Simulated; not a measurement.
# KCl: response to strain

KCl is deformed so: equal xx and yy strain of -2 %. What stress and forces result, by LAPW, PAW and all-electron datasets made for the crystal?

Method: DFT PBE, scalar-relativistic.

**1. The system as given**

It takes space group Pm-3m (No. 221, cubic). Conventional cell: a = 3.634 Å, b = 3.634 Å, c = 3.634 Å, α = 90.00°, β = 90.00°, γ = 90.00°. K (site symmetry m-3m) has 8 Cl at 3.15 Å as nearest neighbours. Cl (site symmetry m-3m) has 8 K at 3.15 Å as nearest neighbours.

Coordinates:

```cif
data_structure
_symmetry_space_group_name_H-M 'Pm-3m'
_symmetry_Int_Tables_number 221
_cell_length_a 3.6340
_cell_length_b 3.6340
_cell_length_c 3.6340
_cell_angle_alpha 90.000
_cell_angle_beta 90.000
_cell_angle_gamma 90.000
_cell_volume 47.99
loop_
_atom_site_label
_atom_site_type_symbol
_atom_site_symmetry_multiplicity
_atom_site_Wyckoff_symbol
_atom_site_fract_x
_atom_site_fract_y
_atom_site_fract_z
_atom_site_occupancy
K1 K 1 a 0.00000 0.00000 0.00000 1
Cl1 Cl 1 b 0.50000 0.50000 0.50000 1
```

The file gives the conventional cell by its symmetry; the runs use the cell typed in the input.

Atoms are numbered in the order of the input: K1, Cl2.

**2. After the deformation**

Space group Pm-3m before, P4/mmm after.

**3. Full-potential LAPW**

The input, input.yaml:

```yaml
crystal:
  lattice:
    - [3.56132, 0.0, 0.0]
    - [0.0, 3.56132, 0.0]
    - [0.0, 0.0, 3.634]
  atoms:
    - { symbol: K, position: [0.0, 0.0, 0.0] }
    - { symbol: Cl, position: [0.5, 0.5, 0.5] }
kpoints:
  mp_grid: { grid: [7, 7, 7] }
  band_path:
    path:
      - [0.0, 0.0, 0.0]
      - [0.0, 0.5, 0.0]
      - [0.5, 0.5, 0.0]
      - [0.0, 0.0, 0.0]
      - [0.0, 0.0, 0.5]
      - [0.0, 0.5, 0.5]
      - [0.5, 0.5, 0.5]
      - [0.0, 0.0, 0.5]
      - [0.0, 0.5, 0.0]
    npoints: 5
scf:
  occupations: { method: fermi_dirac, width: 0.02 }
hamiltonian:
  xc: pbe
  pseudopotentials: { kind: all_electron, lapw: { basis_error: 0.0005 } }
output:
  forces: true
  stress: true
  eigenvalues: true
```

On the command line:

```console
$ dft run input.yaml --threads 1 --pin off --max-ram 3072MiB --backend cpu --events-out ev --progress --plain --runs-dir out
```

Standard output, shortened:

```text
LAPW: plane waves up to 6.378 Å⁻¹, error target 5.0e-4 eV per atom; small_component_spin mean_spin; Cl in spheres of 1.532 Å, 15 of its electrons in bands, Dirac shells []; K in spheres of 1.573 Å, 9 of its electrons in bands, Dirac shells []
[...]
Pseudopotentials: kind: all_electron
Pseudopotential: K, LAPW, valence charge 9, Koelling and Harmon's equation, gaussian nucleus
Pseudopotential: Cl, LAPW, valence charge 15, Koelling and Harmon's equation, gaussian nucleus
Functional definition: PBE
[...]
Crystal: 2 atoms, lattice volume = 46.090 Å³
Basis set: ecut = 155.007491331701 eV, 203 PW (Γ), exchange–correlation at level 2
Bands: 16, of which v1, the nominal top of the filled ones, is band 12 counted from 1 (11 counted from 0)
Symmetry: 16 space group operations
Space group: P4/mmm (ITA 123), of the structure as read, at distance tolerance 3.6e-5 Å
k-points: 40 of 343
[...]
SCF iter   1: F=—  HF=-28946.541309 eV  |F-HF|=—  |Δ(HF+E_count)|=         —  Δρ=1.93e-2  dr2=3.74e-1  ethr=1.56e-3  ⟨swp⟩=2.2  Hψ=4338  notcnv=0
[...]
the basis was enlarged: its passes take 379.4 KiB over the memory plan, 1 of 1 planned eigensolver slots
[...]
SCF iter   6: F=-28946.272930 eV  HF=-28946.272930 eV  |F-HF|=3.25e-9  |Δ(HF+E_count)|=   1.62e-6  Δρ=1.30e-6  dr2=9.67e-10  ethr=1.90e-9  ⟨swp⟩=3.0  Hψ=2202  notcnv=0
[...]
NSCF: frozen V_eff on 41 k-points
SCF converged after 6 iterations
Free energy (F): -28946.272930 eV
[...]
E sigma→0 (E₀):  -28946.272930 eV
Fermi energy:    7.480254 eV
[...]
--- Forces (eV/Å), atoms counted from 1 ---
  atom   1  K     -0.00000000     0.00000000     0.00000000
  atom   2  Cl     0.00000000     0.00000000     0.00000000
[...]
--- Stress (GPa, compression-positive) ---
        6.512031       0.000000       0.000000
        0.000000       6.512031       0.000000
        0.000000       0.000000       5.417330
  P = ⅓ Tr σ = 6.1471 GPa (61.471 kbar)
--- Band table (eV; the first three rows and the last of 40) ---
  k-point 0: bands = ["-239.0070", "-177.9162", "-177.9122", "-177.9122", "-23.2134", "-8.4551", "-6.5611", "-6.5365", "-6.5365", "4.2371", "4.3696", "4.3696", "10.3519", "10.8141", "10.8948", "15.5592"]
[...]
```

Wall time 3.4 s (1 thread of Intel Xeon 6975P-C (Granite Rapids), shared host); peak memory 0.3 GiB.

Result: pressure 6.15 GPa; gap 5.75 eV, indirect from R to Γ.

**4. PAW on the default files**

The input, input.yaml:

```yaml
crystal:
  lattice:
    - [3.56132, 0.0, 0.0]
    - [0.0, 3.56132, 0.0]
    - [0.0, 0.0, 3.634]
  atoms:
    - { symbol: K, position: [0.0, 0.0, 0.0] }
    - { symbol: Cl, position: [0.5, 0.5, 0.5] }
kpoints:
  mp_grid: { grid: [7, 7, 7] }
scf:
  occupations: { method: fermi_dirac, width: 0.02 }
hamiltonian:
  xc: pbe
  pseudopotentials: { kind: paw }
output:
  forces: true
  stress: true
  eigenvalues: true
  efg: { contact_densities: true }
```

On the command line:

```console
$ dft run input.yaml --threads 1 --pin off --max-ram 3072MiB --backend cpu --events-out ev --progress --plain --runs-dir out
```

Standard output, shortened:

```text
[...]
Pseudopotentials: kind: paw
Pseudopotential: K, paw, valence charge 9, recommended cutoff 420 eV (normal)
Pseudopotential: Cl, paw, valence charge 7, recommended cutoff 420 eV (normal)
[... 1 set-up line as earlier in the session ...]
[...]
Crystal: 2 atoms, lattice volume = 46.090 Å³
Basis set: ecut = 420 eV, 913 PW (Γ), exchange–correlation on 48×48×50 points (8 copies of the dense FFT grid, shifted against one another)
Bands: 12, of which v1, the nominal top of the filled ones, is band 8 counted from 1 (7 counted from 0)
[... 2 set-up lines as earlier in the session ...]
k-points: 40 of 343
[...]
SCF iter   1: F=—  HF=-2620.905229 eV  |F-HF|=—  |Δ(HF+E_count)|=         —  Δρ=3.03e-4  dr2=5.32e-5  ethr=1.77e-3  ⟨swp⟩=6.0  Hψ=3129  notcnv=0
[...]
Fermi energy:    6.886352 eV
[...]
--- Forces (eV/Å), atoms counted from 1 ---
  atom   1  K     -0.00000000     0.00000000     0.00000000
  atom   2  Cl     0.00000000     0.00000000     0.00000000
[...]
--- Stress (GPa, compression-positive) ---
        6.510441       0.000000       0.000000
        0.000000       6.510441       0.000000
        0.000000       0.000000       5.415320
  P = ⅓ Tr σ = 6.1454 GPa (61.454 kbar)
--- PAW observables at the nuclei: V_zz in 10²¹ V/m², potentials from the cell's mean, atoms counted from 1 ---
  atom   1  K  V_zz =    -0.281952   η = 0.0000   by run symmetry: allowed
            electrostatic potential = -2065.292447 V   contact ρ = 34767.417402 e/Å³
  atom   2  Cl V_zz =    +0.544983   η = 0.0000   by run symmetry: allowed
            electrostatic potential = -1775.743490 V   contact ρ = 24093.104307 e/Å³
--- Band table (eV; the first three rows and the last of 40) ---
  k-point 0: bands = ["-23.8072", "-9.0487", "-7.1549", "-7.1303", "-7.1303", "3.6428", "3.7753", "3.7753", "9.7584", "10.2197", "10.3004", "14.9645"]
[...]
```

Wall time 1.4 s (1 thread of Intel Xeon 6975P-C (Granite Rapids), shared host); peak memory 0.37 GiB.

Read from it: pressure 6.15 GPa; gap on the k mesh 5.79 eV (an odd mesh misses the zone boundary); Vzz K1 -0.28 (η = 0.00), Cl2 0.54 (η = 0.00) (10²¹ V/m²).

**5. All-electron PAW on datasets made for the crystal**

input.yaml: that of step 4 with these lines changed.

```diff
@@ -14,3 +14,3 @@
   xc: pbe
-  pseudopotentials: { kind: paw }
+  pseudopotentials: { kind: all_electron, datasets: crystal }
 output:
```

On the command line:

```console
$ dft run input.yaml --threads 1 --pin off --max-ram 3072MiB --backend cpu --events-out ev --progress --plain --runs-dir out
```

Standard output, shortened:

```text
[...]
[... 1 set-up line as earlier in the session ...]
Pseudopotential: K, paw, valence charge 9, recommended cutoff 260 eV (normal), Koelling and Harmon's equation, gaussian nucleus
Pseudopotential: Cl, paw, valence charge 7, recommended cutoff 260 eV (normal), Koelling and Harmon's equation, gaussian nucleus
[... 1 set-up line as earlier in the session ...]
[...]
Crystal: 2 atoms, lattice volume = 46.090 Å³
Basis set: ecut = 260 eV, 461 PW (Γ), exchange–correlation on 40×40×40 points (8 copies of the dense FFT grid, shifted against one another)
Bands: 12, of which v1, the nominal top of the filled ones, is band 8 counted from 1 (7 counted from 0)
[... 2 set-up lines as earlier in the session ...]
k-points: 40 of 343
[...]
--- Forces (eV/Å), atoms counted from 1 ---
  atom   1  K     -0.00000000    -0.00000000     0.00000000
  atom   2  Cl     0.00000000     0.00000000     0.00000000
[...]
--- Stress (GPa, compression-positive) ---
        6.511840       0.000000       0.000000
        0.000000       6.511840       0.000000
        0.000000       0.000000       5.417003
  P = ⅓ Tr σ = 6.1469 GPa (61.469 kbar)
--- PAW observables at the nuclei: V_zz in 10²¹ V/m², potentials from the cell's mean, atoms counted from 1 ---
  atom   1  K  V_zz =    -0.280207   η = 0.0000   by run symmetry: allowed
            electrostatic potential = -2065.258740 V   contact ρ = 34807.790569 e/Å³
  atom   2  Cl V_zz =    +0.539969   η = 0.0000   by run symmetry: allowed
            electrostatic potential = -1775.627890 V   contact ρ = 24117.942817 e/Å³
--- Band table (eV; the first three rows and the last of 40) ---
  k-point 0: bands = ["-23.2134", "-8.4551", "-6.5611", "-6.5365", "-6.5365", "4.2371", "4.3696", "4.3696", "10.3521", "10.8143"]
[...]
```

Wall time 2.5 s (1 thread of Intel Xeon 6975P-C (Granite Rapids), shared host); peak memory 0.41 GiB.

Result: pressure 6.15 GPa; gap on the k mesh 5.79 eV (an odd mesh misses the zone boundary); Vzz K1 -0.28 (η = 0.00), Cl2 0.54 (η = 0.00) (10²¹ V/m²).

**6. Stress and forces compared**

Stress (GPa, compression positive):

```
          method    xx    yy    zz    yz    xz    xy
            LAPW  6.51  6.51  5.42  0.00  0.00  0.00
             PAW  6.51  6.51  5.42  0.00  0.00  0.00
crystal datasets  6.51  6.51  5.42  0.00  0.00  0.00
```

| method | pressure (GPa) | gap on the k mesh (eV) | Vzz K1 (10²¹ V/m²) | Vzz Cl2 (10²¹ V/m²) | SCF cycles, all passes |
| --- | --- | --- | --- | --- | --- |
| LAPW | 6.15 | 5.79 | – | – | 6 |
| PAW | 6.15 | 5.79 | -0.28 | 0.54 | 6 |
| crystal datasets | 6.15 | 5.79 | -0.28 | 0.54 | 8 |

**7. Results**

| quantity | value |
| --- | --- |
| pressure | LAPW 6.15, PAW 6.15, crystal datasets 6.15 GPa |
| largest shear or deviatoric stress (LAPW) | 0.73 GPa |

The largest part of the stress beyond the pressure is 0.73 GPa in size, in the zz component; the atoms are carried along and not relaxed. No run of the undeformed cell stands beside it, so the pressure holds what the given cell had before the change. PAW: stress within 0.01 GPa of LAPW. Crystal datasets: stress within 0.01 GPa of LAPW.
